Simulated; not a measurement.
# C: a line through a two-coordinate scan

How does the energy of C (P6_3/mmc, No. 194; 4 atoms in the cell) vary with volume per atom, at c/a of the conventional cell = 1.823?

A COD entry behind a cell of this session may itself be a prediction, so a difference from it is no test against experiment.

Method: DFT PBE, scalar-relativistic, plane waves, PAW.

41 further runs of the same task are left out: 41 set aside as unsound or not needed.

**1. Starting point**

Symmetry: P6_3/mmc, No. 194, hexagonal system. Conventional cell: a = 2.512 Å, b = 2.512 Å, c = 4.180 Å, α = 90.00°, β = 90.00°, γ = 120.00°. C (site symmetry 3m) has 4 C at 1.54 to 1.57 Å as nearest neighbours.

Coordinates:

```
C
1.0
     2.51164    0.00000    0.00000
    -1.25582    2.17514    0.00000
     0.00000    0.00000    4.18029
C
4
Direct
  0.33333 0.66667 0.06273
  0.66667 0.33333 0.56273
  0.33333 0.66667 0.43727
  0.66667 0.33333 0.93727
```

This cell was relaxed beforehand with the same method: volume 5.71 Å³/atom, gap on the mesh 3.36 eV.

**2. The scan**

The energy is mapped over volume and the cell's shape.

First coordinate, volume per atom: 9 values from 5.024 to 6.395 Å³. Second coordinate, c/a of the conventional cell: 9 values from 1.387 to 1.997.

Relaxed at each point: the atoms inside the fixed cell. Energies count from the relaxed crystal. Points are written as (first, second).

**3. Grid point (5.024 Å³, 1.823)**

Input file input.yaml:

```yaml
crystal:
  lattice:
    - [2.3349202328, 0.0, 0.0]
    - [-1.1674601164, 2.0221002374, 0.0]
    - [0.0, 0.0, 4.2563260923]
  atoms:
    - { symbol: C, position: [0.3333333333, 0.6666666667, 0.0627314063] }
    - { symbol: C, position: [0.6666666667, 0.3333333333, 0.5627314063] }
    - { symbol: C, position: [0.3333333333, 0.6666666667, 0.4372685937] }
    - { symbol: C, position: [0.6666666667, 0.3333333333, 0.9372685937] }
basis:
  ecutwfc: 520.0
kpoints:
  mp_grid: { grid: [12, 12, 6] }
hamiltonian:
  xc: pbe
  pseudopotentials: { kind: paw, paw: { folder: soft_1 } }
scf:
  occupations: { method: gaussian, width: 0.05 }
output:
  forces: true
  stress: true
  eigenvalues: true
  write_density: true
  write_potential: true
  elf: true
  volumetric_format: npy
relax:
  adjacent_minimum: "off"
  f_tol: 0.01
  max_steps: 30
```

Run with:

```sh
$ dft run input.yaml --threads 1 --pin off --max-ram 2048MiB --backend cpu --events-out ev --progress --plain --runs-dir out
```

Output:

```text
Warning: output.stress: scf.convergence.dr2_threshold = 1e-7 eV (the SCF's general default) is looser than the 4e-10 eV advised for a printed stress (1e-10 eV for each atom of the cell: 4). What an SCF threshold leaves in a stress goes as its square root, and in the free energy as the threshold itself, and one threshold admits the most on a small cell: of the crystals measured, under no hybrid functional and no lock of the moments, on runs that ended without the residual-converged pass, on stresses that held no estimate of that error, the worst erred by over 100 MPa in a component at 1e-7 eV an atom and by under 5 at 1e-10. Every solve of this run answers to scf.convergence.dr2_threshold, and the tensor of one is reported: a single SCF on the reported geometry and on this run's grids (its basis.xc_grid and basis.ecutrho_ratio typed), with scf.convergence.dr2_threshold at 4e-10 eV or tighter, prints it and tightens no other solve. Else set scf.convergence.dr2_threshold to 4e-10 eV or tighter. The threshold is an SCF's pass mark: one that does not reach it within its budget of iterations ends unconverged, or closes short of it on a stop that the run arms, and scf.convergence.dr2_threshold's page says what that costs each kind of run
Warning: RAYON_NUM_THREADS=1 ignored (pool sized by the plan → 1); use --threads N
Engine: dft, x86_64-unknown-linux-gnu
Pseudopotentials: kind: paw
Pseudopotential: C, paw, valence charge 4, recommended cutoff 420 eV (normal), <dir>
Functional definition: PBE
  parameter kappa = 0.804
  parameter beta = 0.06672455060314922
  exchange = pbe_x(kappa = kappa, mu = beta*pi^2/3)
  correlation = pbe_c(beta = beta)
Crystal: 4 atoms, lattice volume = 20.096 Å³
Basis set: ecut = 520 eV, 561 PW (Γ), exchange–correlation on 36×36×64 points (8 copies of the dense FFT grid, shifted against one another)
Bands: 12, of which v1, the nominal top of the filled ones, is band 8 counted from 1 (7 counted from 0)
Symmetry: 24 space group operations
Space group: P63/mmc (ITA 194), of the structure as read, at distance tolerance 2.7e-5 Å
k-points: 76 of 864
Non-local potential: C, projectors of the file, l = 0: 2, l = 1: 2, l = 2: 1
PAW form: soft (Blöchl's): semilocal exchange-correlation on the pseudo side does not see the compensation charge
PAW one-centre angular grid: C, 110 points (default); XC on 64 Gauss nodes
Initial density: superposition of atomic densities (chi_scale 0.1, normalization cell)
Initial wavefunctions: pseudopotential atomic-orbital guess
Functional: x = pbe(κ = 0.804, μ = 0.2195149727645171), c = pbe(β = 0.06672455060314922)
SCF iter   1: F=—  HF=-1003.697866 eV  |F-HF|=—  |Δ(HF+E_count)|=         —  Δρ=1.73e-1  dr2=4.22e0  ethr=3.10e-3  ⟨swp⟩=5.6  Hψ=5163  notcnv=0
preconditioner: auto → none  [insulator: Δε(μ)=3.561 eV  Ē_g=18.479 eV  σ=0.050 eV  W_gap=1.00  n_scr=2 (ndim 8)  ℏωp=33.1 eV  f_vac=0.000  D(μ)=0.00/eV (n_scr^D=0)  ε∞_Penn≈4.2]
SCF iter   2: F=—  HF=-1002.223158 eV  |F-HF|=—  |Δ(HF+E_count)|=    1.47e0  Δρ=6.93e-2  dr2=6.25e-1  ethr=3.10e-3  ⟨swp⟩=2.6  Hψ=2470  notcnv=0
SCF iter   3: F=—  HF=-1002.039198 eV  |F-HF|=—  |Δ(HF+E_count)|=   1.84e-1  Δρ=6.04e-3  dr2=2.42e-3  ethr=3.10e-3  ⟨swp⟩=2.5  Hψ=1775  notcnv=0
SCF iter   4: F=—  HF=-1002.040675 eV  |F-HF|=—  |Δ(HF+E_count)|=   1.48e-3  Δρ=3.79e-4  dr2=8.92e-6  ethr=1.51e-5  ⟨swp⟩=2.3  Hψ=1754  notcnv=0
iter 5 did not close the SCF: its close was put off for the readings that it lacked (scf_convergence_deferred on its scf_iter line)
SCF iter   5: F=-1002.040682 eV  HF=-1002.040682 eV  |F-HF|=9.61e-8  |Δ(HF+E_count)|=   7.09e-6  Δρ=4.12e-5  dr2=1.49e-7  ethr=5.57e-8  ⟨swp⟩=2.1  Hψ=1475  notcnv=0
SCF iter   6: F=-1002.040682 eV  HF=-1002.040682 eV  |F-HF|=1.36e-9  |Δ(HF+E_count)|=   1.24e-7  Δρ=6.17e-6  dr2=3.39e-9  ethr=9.30e-10  ⟨swp⟩=6.6  Hψ=6119  notcnv=0
SCF 1 converged in 6 iterations: F = -1002.040682 eV  dr2 = 3.39e-9
relax step   1: F+E_penalty+E_count = -1002.04068224 eV  Δ(F+E_penalty+E_count) = +0.000e0 eV  max|allowed force component| = 5.139e-1 eV/Å  Δτ_max = 0.0000 Å  (6 SCF iters, dr2 threshold 2.50e-6 eV, accepted)
Initial density: handed on by an earlier stage of this run
Initial wavefunctions: those handed on with the density
iter 1 solved again at ethr=8.91e-7 eV; its pass at ethr=3.10e-3 eV (dr2=1.43e-4 eV) is discarded
SCF iter   1: F=—  HF=-1002.045318 eV  |F-HF|=—  |Δ(HF+E_count)|=         —  Δρ=1.16e-3  dr2=1.44e-4  ethr=8.91e-7  ⟨swp⟩=1.2  Hψ=3704  notcnv=0
preconditioner: auto → none  [insulator: Δε(μ)=2.545 eV  Ē_g=18.219 eV  σ=0.050 eV  W_gap=1.00  n_scr=2 (ndim 8)  ℏωp=33.1 eV  f_vac=0.000  D(μ)=0.00/eV (n_scr^D=0)  ε∞_Penn≈4.3]
SCF iter   2: F=—  HF=-1002.045313 eV  |F-HF|=—  |Δ(HF+E_count)|=   5.10e-6  Δρ=4.57e-4  dr2=1.88e-5  ethr=8.91e-7  ⟨swp⟩=2.0  Hψ=1434  notcnv=0
iter 3 did not close the SCF: its close was put off for the readings that it lacked (scf_convergence_deferred on its scf_iter line)
SCF iter   3: F=-1002.045309 eV  HF=-1002.045309 eV  |F-HF|=8.46e-8  |Δ(HF+E_count)|=   3.87e-6  Δρ=5.06e-5  dr2=1.70e-7  ethr=1.17e-7  ⟨swp⟩=2.4  Hψ=1449  notcnv=0
iter 4 did not close the SCF: its close was put off for the readings that it lacked (scf_convergence_deferred on its scf_iter line)
SCF iter   4: F=-1002.045309 eV  HF=-1002.045309 eV  |F-HF|=5.66e-11  |Δ(HF+E_count)|=   9.61e-8  Δρ=1.37e-6  dr2=1.23e-10  ethr=1.06e-9  ⟨swp⟩=1.9  Hψ=1214  notcnv=0
iter 5 did not close the SCF: its close was put off for the readings that it lacked (scf_convergence_deferred on its scf_iter line)
SCF iter   5: F=-1002.045309 eV  HF=-1002.045309 eV  |F-HF|=1.82e-12  |Δ(HF+E_count)|=  8.09e-11  Δρ=2.30e-7  dr2=2.42e-12  ethr=1.00e-12  ⟨swp⟩=2.2  Hψ=1508  notcnv=0
SCF iter   6: F=-1002.045309 eV  HF=-1002.045309 eV  |F-HF|=4.55e-13  |Δ(HF+E_count)|=  2.05e-12  Δρ=1.43e-8  dr2=1.53e-14  ethr=1.00e-12  ⟨swp⟩=4.0  Hψ=3649  notcnv=0
SCF 2 converged in 6 iterations: F = -1002.045309 eV  dr2 = 1.53e-14
relax step   2: F+E_penalty+E_count = -1002.04530888 eV  Δ(F+E_penalty+E_count) = -4.627e-3 eV  max|allowed force component| = 3.160e-1 eV/Å  Δτ_max = 0.0028 Å  (6 SCF iters, dr2 threshold 1.65e-5 eV, accepted)
SCF iter   1: F=—  HF=-1002.048142 eV  |F-HF|=—  |Δ(HF+E_count)|=         —  Δρ=1.88e-3  dr2=3.82e-4  ethr=2.30e-5  ⟨swp⟩=2.4  Hψ=3131  notcnv=0
preconditioner: auto → none  [insulator: Δε(μ)=2.332 eV  Ē_g=18.214 eV  σ=0.050 eV  W_gap=1.00  n_scr=2 (ndim 8)  ℏωp=33.1 eV  f_vac=0.000  D(μ)=0.00/eV (n_scr^D=0)  ε∞_Penn≈4.3]
SCF iter   2: F=—  HF=-1002.048063 eV  |F-HF|=—  |Δ(HF+E_count)|=   7.91e-5  Δρ=7.37e-4  dr2=4.89e-5  ethr=2.39e-6  ⟨swp⟩=1.1  Hψ=1548  notcnv=0
iter 3 did not close the SCF: its close was put off for the readings that it lacked (scf_convergence_deferred on its scf_iter line)
SCF iter   3: F=-1002.048053 eV  HF=-1002.048053 eV  |F-HF|=2.25e-7  |Δ(HF+E_count)|=   1.03e-5  Δρ=8.11e-5  dr2=4.31e-7  ethr=3.06e-7  ⟨swp⟩=2.4  Hψ=1431  notcnv=0
iter 4 did not close the SCF: its close was put off for the readings that it lacked (scf_convergence_deferred on its scf_iter line)
SCF iter   4: F=-1002.048053 eV  HF=-1002.048053 eV  |F-HF|=1.88e-11  |Δ(HF+E_count)|=   2.45e-7  Δρ=3.46e-6  dr2=1.03e-9  ethr=2.69e-9  ⟨swp⟩=1.9  Hψ=1219  notcnv=0
iter 5 did not close the SCF: its close was put off for the readings that it lacked (scf_convergence_deferred on its scf_iter line)
SCF iter   5: F=-1002.048053 eV  HF=-1002.048053 eV  |F-HF|=1.27e-11  |Δ(HF+E_count)|=  1.52e-10  Δρ=6.34e-7  dr2=2.56e-11  ethr=6.47e-12  ⟨swp⟩=2.3  Hψ=1497  notcnv=0
SCF iter   6: F=-1002.048053 eV  HF=-1002.048053 eV  |F-HF|=3.41e-13  |Δ(HF+E_count)|=  1.41e-11  Δρ=2.87e-8  dr2=5.57e-14  ethr=1.00e-12  ⟨swp⟩=4.6  Hψ=4066  notcnv=0
SCF 3 converged in 6 iterations: F = -1002.048053 eV  dr2 = 5.57e-14
relax step   3: F+E_penalty+E_count = -1002.04805332 eV  Δ(F+E_penalty+E_count) = -2.744e-3 eV  max|allowed force component| = 9.487e-3 eV/Å  Δτ_max = 0.0045 Å  (6 SCF iters, dr2 threshold 6.24e-6 eV, accepted)
iter 1 solved again at ethr=1.00e-12 eV; its pass at ethr=3.10e-3 eV (dr2=3.89e-11 eV) is discarded
SCF iter   1: F=—  HF=-1002.048003 eV  |F-HF|=—  |Δ(HF+E_count)|=         —  Δρ=1.00e-6  dr2=3.84e-11  ethr=1.00e-12  ⟨swp⟩=2.4  Hψ=4131  notcnv=0
preconditioner: auto → none  [insulator: Δε(μ)=2.346 eV  Ē_g=18.217 eV  σ=0.050 eV  W_gap=1.00  n_scr=2 (ndim 8)  ℏωp=33.1 eV  f_vac=0.000  D(μ)=0.00/eV (n_scr^D=0)  ε∞_Penn≈4.3]
iter 2 did not close the SCF: its close was put off for the readings that it lacked (scf_convergence_deferred on its scf_iter line)
SCF iter   2: F=-1002.048053 eV  HF=-1002.048053 eV  |F-HF|=2.86e-11  |Δ(HF+E_count)|=   5.02e-5  Δρ=4.72e-7  dr2=8.97e-12  ethr=1.00e-12  ⟨swp⟩=3.2  Hψ=1838  notcnv=0
iter 3 did not close the SCF: its close was put off for the readings that it lacked (scf_convergence_deferred on its scf_iter line)
SCF iter   3: F=-1002.048053 eV  HF=-1002.048053 eV  |F-HF|=1.39e-11  |Δ(HF+E_count)|=  1.65e-11  Δρ=3.16e-7  dr2=3.87e-12  ethr=1.00e-12  ⟨swp⟩=1.0  Hψ=912  notcnv=0
iter 4 did not close the SCF: its close was put off for the readings that it lacked (scf_convergence_deferred on its scf_iter line)
SCF iter   4: F=-1002.048053 eV  HF=-1002.048053 eV  |F-HF|=4.55e-12  |Δ(HF+E_count)|=  9.55e-12  Δρ=1.81e-7  dr2=1.25e-12  ethr=1.00e-12  ⟨swp⟩=1.0  Hψ=912  notcnv=0
iter 5 did not close the SCF: its close was put off for the readings that it lacked (scf_convergence_deferred on its scf_iter line)
SCF iter   5: F=-1002.048053 eV  HF=-1002.048053 eV  |F-HF|=4.55e-13  |Δ(HF+E_count)|=  4.55e-12  Δρ=5.65e-8  dr2=1.20e-13  ethr=1.00e-12  ⟨swp⟩=1.0  Hψ=912  notcnv=0
SCF iter   6: F=-1002.048053 eV  HF=-1002.048053 eV  |F-HF|=0.00e0  |Δ(HF+E_count)|=  2.27e-13  Δρ=3.34e-8  dr2=4.30e-14  ethr=1.00e-12  ⟨swp⟩=2.8  Hψ=2852  notcnv=0
SCF 4 converged in 6 iterations: F = -1002.048053 eV  dr2 = 4.30e-14
relax step   4: F+E_penalty+E_count = -1002.04805332 eV  Δ(F+E_penalty+E_count) = +2.274e-13 eV  max|allowed force component| = 9.487e-3 eV/Å  Δτ_max = 0.0000 Å  (6 SCF iters, accepted)
SCF converged after 6 iterations
Free energy (F): -1002.048053 eV
Harris-Foulkes:  -1002.048053 eV  (|F-HF|=0.00e0)
Internal energy: -1002.048053 eV  (E = F + TS)
E sigma→0 (E₀):  -1002.048053 eV
Fermi energy:    17.349724 eV
--- Per-component energies (eV) ---
  E_band       = 94.379735
  E_kinetic    = 377.401835
  E_local      = -205.380662  (includes V_loc(G=0)·N_el)
  E_nonlocal   = 94.315194
  E_hartree    = 51.024859
  E_xc         = -195.164477
  E_vxc        = -241.363640  (∫ρ·V_xc dr)
  E_paw        = -401.477587  (= ΣΔE_a)
  E_vpaw       = -32.642715  (= ΣTr[D̂ρ^β])
  E_aug_tail   = 0.000006  (compensation charges beyond the density's cutoff)
  E_ewald      = -722.767221
  E_smearing   = -0.000000  (= −TS)
  E_closure    = -0.000000  (closes the sum)
  Σ components = -1002.048053   (vs F -1002.048053, Δ=0.00e0)
--- Forces (eV/Å), atoms counted from 1 ---
  atom   1  C      0.00000000    -0.00000000    -0.00948737
  atom   2  C     -0.00000000     0.00000000    -0.00948737
  atom   3  C      0.00000000    -0.00000000     0.00948737
  atom   4  C      0.00000000     0.00000000     0.00948737
  max |Σ_I F_I| component: 4.63e-17 eV/Å
--- Stress (GPa, compression-positive) ---
      121.486398      -0.000000      -0.000000
       -0.000000     121.486398       0.000000
       -0.000000       0.000000     -21.783785
  P = ⅓ Tr σ = 73.7297 GPa (737.297 kbar)
--- Band table (eV; the first three rows and the last of 76) ---
  k-point 0: bands = ["-7.5971", "-2.5865", "0.7641", "13.5863", "13.5863", "14.7616", "16.1766", "16.1766", "19.1024", "22.2872", "22.2872", "26.3794"]
  k-point 1: bands = ["-7.4196", "-3.4649", "1.9688", "12.9919", "13.7162", "13.7162", "15.9276", "15.9276", "20.7184", "22.5898", "22.5898", "26.0832"]
  k-point 2: bands = ["-6.8899", "-4.8380", "4.3106", "10.0440", "14.0914", "14.0914", "15.3361", "15.3361", "23.1833", "23.3543", "23.3543", "25.3187"]
  k-point 75: bands = ["2.1509", "2.1509", "2.5639", "2.5639", "5.0450", "5.0450", "10.6427", "10.6427", "22.8765", "22.8765", "24.0735", "24.0735"]
--- Relaxed structure (4 steps of the walk, 4 accepted, 0 SCFs on fresh bases) ---
  F+E_penalty+E_count = -1002.04805332 eV   max|allowed force component| = 9.487e-3 eV/Å
  atoms:
    - { symbol: C, position: [0.33333333333333326, 0.6666666666666665, 0.0644313818320519] }
    - { symbol: C, position: [0.6666666666666665, 0.33333333333333326, 0.564431381832052] }
    - { symbol: C, position: [0.33333333333333326, 0.6666666666666665, 0.4355686181679481] }
    - { symbol: C, position: [0.6666666666666665, 0.33333333333333326, 0.9355686181679481] }
```

It took 3.1 s on 1 thread of Intel Xeon 6975P-C (Granite Rapids), shared host; peak memory 0.34 GiB.

The steps of the relaxation:

| step | energy from step 1 (eV/cell) | largest force component (eV/Å) |
| --- | --- | --- |
| 1 | 0.0000 | 0.5139 |
| 2 | -0.0046 | 0.3160 |
| 3 | -0.0074 | 0.0095 |
| 4 | -0.0074 | 0.0095 |

Step 1 is the start.

Density in a lattice plane of the grid's cell (edges 2.33 and 4.26 Å, at 0.333 of the third edge), which holds C.

Ten even steps from '0' (0.17 e/Å³) to '9' (1.88 e/Å³):
```
53334589988997
32222468888875
21011246899763
10000135788642
10000124677542
10000135788642
21011246899763
32222468888875
53334589988997
54445689999997
54444566666665
33333333333333
22222211111111
11111100000000
11111000000000
11111100000000
22222211111111
33333333333333
54444566666665
54445689999997
```
Columns run along the first of these edges and rows up along the second, over one cell in 14 and 20 even steps from the bottom left corner. Atoms in the plane (fractional): C at (0.67, 0.56), C at (0.67, 0.94).

ELF in the same plane.

Ten even steps from '0' (0.03) to '9' (0.93):
```
86567885100268
65345664100257
42123566544566
31002468899875
21001368999985
31002468899875
42123566544566
65345664100257
86567885100268
87668887311479
87667887544678
66556666544566
45554443222234
34444311000012
24443210000001
34444311000012
45554443222234
66556666544566
87667887544678
87668887311479
```
Columns run along the first of these edges and rows up along the second, over one cell in 14 and 20 even steps from the bottom left corner. Atoms in the plane (fractional): C at (0.67, 0.56), C at (0.67, 0.94).

Both are smooth fields of the valence electrons: close to the nuclei they are not physical.

Outside the cores ELF peaks at 0.94 on the C–C line, 0.7 Å from C.

On the map this point reads 273 meV/atom.

**4. The run at (5.196 Å³, 1.823)**

Changes to input.yaml since step 3:

```diff
@@ -2,5 +2,5 @@
   lattice:
-    - [2.3349202328, 0.0, 0.0]
-    - [-1.1674601164, 2.0221002374, 0.0]
-    - [0.0, 0.0, 4.2563260923]
+    - [2.3612676599, 0.0, 0.0]
+    - [-1.1806338299, 2.0449177786, 0.0]
+    - [0.0, 0.0, 4.3043548173]
   atoms:
@@ -23,6 +23,2 @@
   eigenvalues: true
-  write_density: true
-  write_potential: true
-  elf: true
-  volumetric_format: npy
 relax:
```

Run with:

```sh
$ dft run input.yaml --threads 1 --pin off --max-ram 2048MiB --backend cpu --events-out ev --progress --plain --runs-dir out
```

Output (excerpt; [...] marks lines left out):

```text
[...]
relax step   4: F+E_penalty+E_count = -1002.31850719 eV  Δ(F+E_penalty+E_count) = +4.547e-13 eV  max|allowed force component| = 2.677e-3 eV/Å  Δτ_max = 0.0000 Å  (6 SCF iters, accepted)
SCF converged after 6 iterations
Free energy (F): -1002.318507 eV
[...]
E sigma→0 (E₀):  -1002.318507 eV
Fermi energy:    16.743863 eV
[...]
--- Forces (eV/Å), atoms counted from 1 ---
  atom   1  C      0.00000000    -0.00000000    -0.00267702
  atom   2  C     -0.00000000     0.00000000    -0.00267702
  atom   3  C      0.00000000    -0.00000000     0.00267702
  atom   4  C     -0.00000000     0.00000000     0.00267702
[...]
--- Stress (GPa, compression-positive) ---
       97.118235      -0.000000       0.000000
       -0.000000      97.118235       0.000000
        0.000000       0.000000     -36.107011
  P = ⅓ Tr σ = 52.7098 GPa (527.098 kbar)
--- Band table (eV; the first three rows and the last of 76) ---
  k-point 0: bands = ["-7.7783", "-2.9584", "0.5654", "12.9531", "12.9531", "14.2625", "15.4195", "15.4195", "18.2838", "21.5536", "21.5536", "25.4611"]
[...]
--- Relaxed structure (4 steps of the walk, 4 accepted, 0 SCFs on fresh bases) ---
  F+E_penalty+E_count = -1002.31850719 eV   max|allowed force component| = 2.677e-3 eV/Å
  atoms:
    - { symbol: C, position: [0.33333333333333326, 0.6666666666666665, 0.06367205529666962] }
    - { symbol: C, position: [0.6666666666666665, 0.33333333333333326, 0.5636720552966695] }
    - { symbol: C, position: [0.33333333333333326, 0.6666666666666665, 0.4363279447033303] }
    - { symbol: C, position: [0.6666666666666665, 0.33333333333333326, 0.9363279447033304] }
```

Wall time 2.9 s (1 thread of Intel Xeon 6975P-C (Granite Rapids), shared host); peak memory 0.34 GiB.

That is 205 meV/atom from the zero.

**5. Grid point (5.367 Å³, 1.823)**

Changes to input.yaml since step 4:

```diff
@@ -2,5 +2,5 @@
   lattice:
-    - [2.3612676599, 0.0, 0.0]
-    - [-1.1806338299, 2.0449177786, 0.0]
-    - [0.0, 0.0, 4.3043548173]
+    - [2.3868916398, 0.0, 0.0]
+    - [-1.1934458199, 2.0671087961, 0.0]
+    - [0.0, 0.0, 4.3510647701]
   atoms:
```

Run with:

```sh
$ dft run input.yaml --threads 1 --pin off --max-ram 2048MiB --backend cpu --events-out ev --progress --plain --runs-dir out
```

Output (excerpt; [...] marks lines left out):

```text
Warning: output.stress: scf.convergence.dr2_threshold = 1e-7 eV (the SCF's general default) is looser than the 4e-10 eV advised for a printed stress (1e-10 eV for each atom of the cell: 4). What an SCF threshold leaves in a stress goes as its square root, and in the free energy as the [...]
Warning: RAYON_NUM_THREADS=1 ignored (pool sized by the plan → 1); use --threads N
[...]
[... 3 set-up lines as earlier in the session ...]
[...]
Crystal: 4 atoms, lattice volume = 21.468 Å³
Basis set: ecut = 520 eV, 575 PW (Γ), exchange–correlation on 36×36×72 points (8 copies of the dense FFT grid, shifted against one another)
Bands: 12, of which v1, the nominal top of the filled ones, is band 8 counted from 1 (7 counted from 0)
[... 1 set-up line as earlier in the session ...]
Space group: P63/mmc (ITA 194), of the structure as read, at distance tolerance 2.8e-5 Å
k-points: 76 of 864
[...]
--- Forces (eV/Å), atoms counted from 1 ---
  atom   1  C     -0.00000000    -0.00000000    -0.00014090
  atom   2  C     -0.00000000     0.00000000    -0.00014090
  atom   3  C     -0.00000000    -0.00000000     0.00014090
  atom   4  C      0.00000000     0.00000000     0.00014090
[...]
--- Stress (GPa, compression-positive) ---
       75.795429      -0.000000       0.000000
       -0.000000      75.795429       0.000000
        0.000000       0.000000     -47.693872
  P = ⅓ Tr σ = 34.6323 GPa (346.323 kbar)
--- Band table (eV; the first three rows and the last of 76) ---
  k-point 0: bands = ["-7.9474", "-3.3077", "0.3820", "12.3579", "12.3579", "13.7993", "14.7082", "14.7082", "17.5106", "20.8651", "20.8651", "24.5984"]
[...]
--- Relaxed structure (3 steps of the walk, 3 accepted, 0 SCFs on fresh bases) ---
  F+E_penalty+E_count = -1002.50403460 eV   max|allowed force component| = 1.409e-4 eV/Å
  atoms:
    - { symbol: C, position: [0.3333333333333333, 0.6666666666666666, 0.06290427805487978] }
    - { symbol: C, position: [0.6666666666666666, 0.3333333333333333, 0.5629042780548797] }
    - { symbol: C, position: [0.3333333333333333, 0.6666666666666666, 0.43709572194512025] }
    - { symbol: C, position: [0.6666666666666666, 0.3333333333333333, 0.9370957219451201] }
```

Wall time 2.4 s (1 thread of Intel Xeon 6975P-C (Granite Rapids), shared host); peak memory 0.34 GiB.

The steps of the relaxation:

| step | E - E(step 1) (eV/cell) | largest force component (eV/Å) |
| --- | --- | --- |
| 1 | 0.0000 | 0.0465 |
| 2 | 0.0000 | 0.0280 |
| 3 | -0.0001 | 0.0001 |

Step 1 is the start.

On the map this point reads 159 meV/atom.

[end of part 1 of 2]
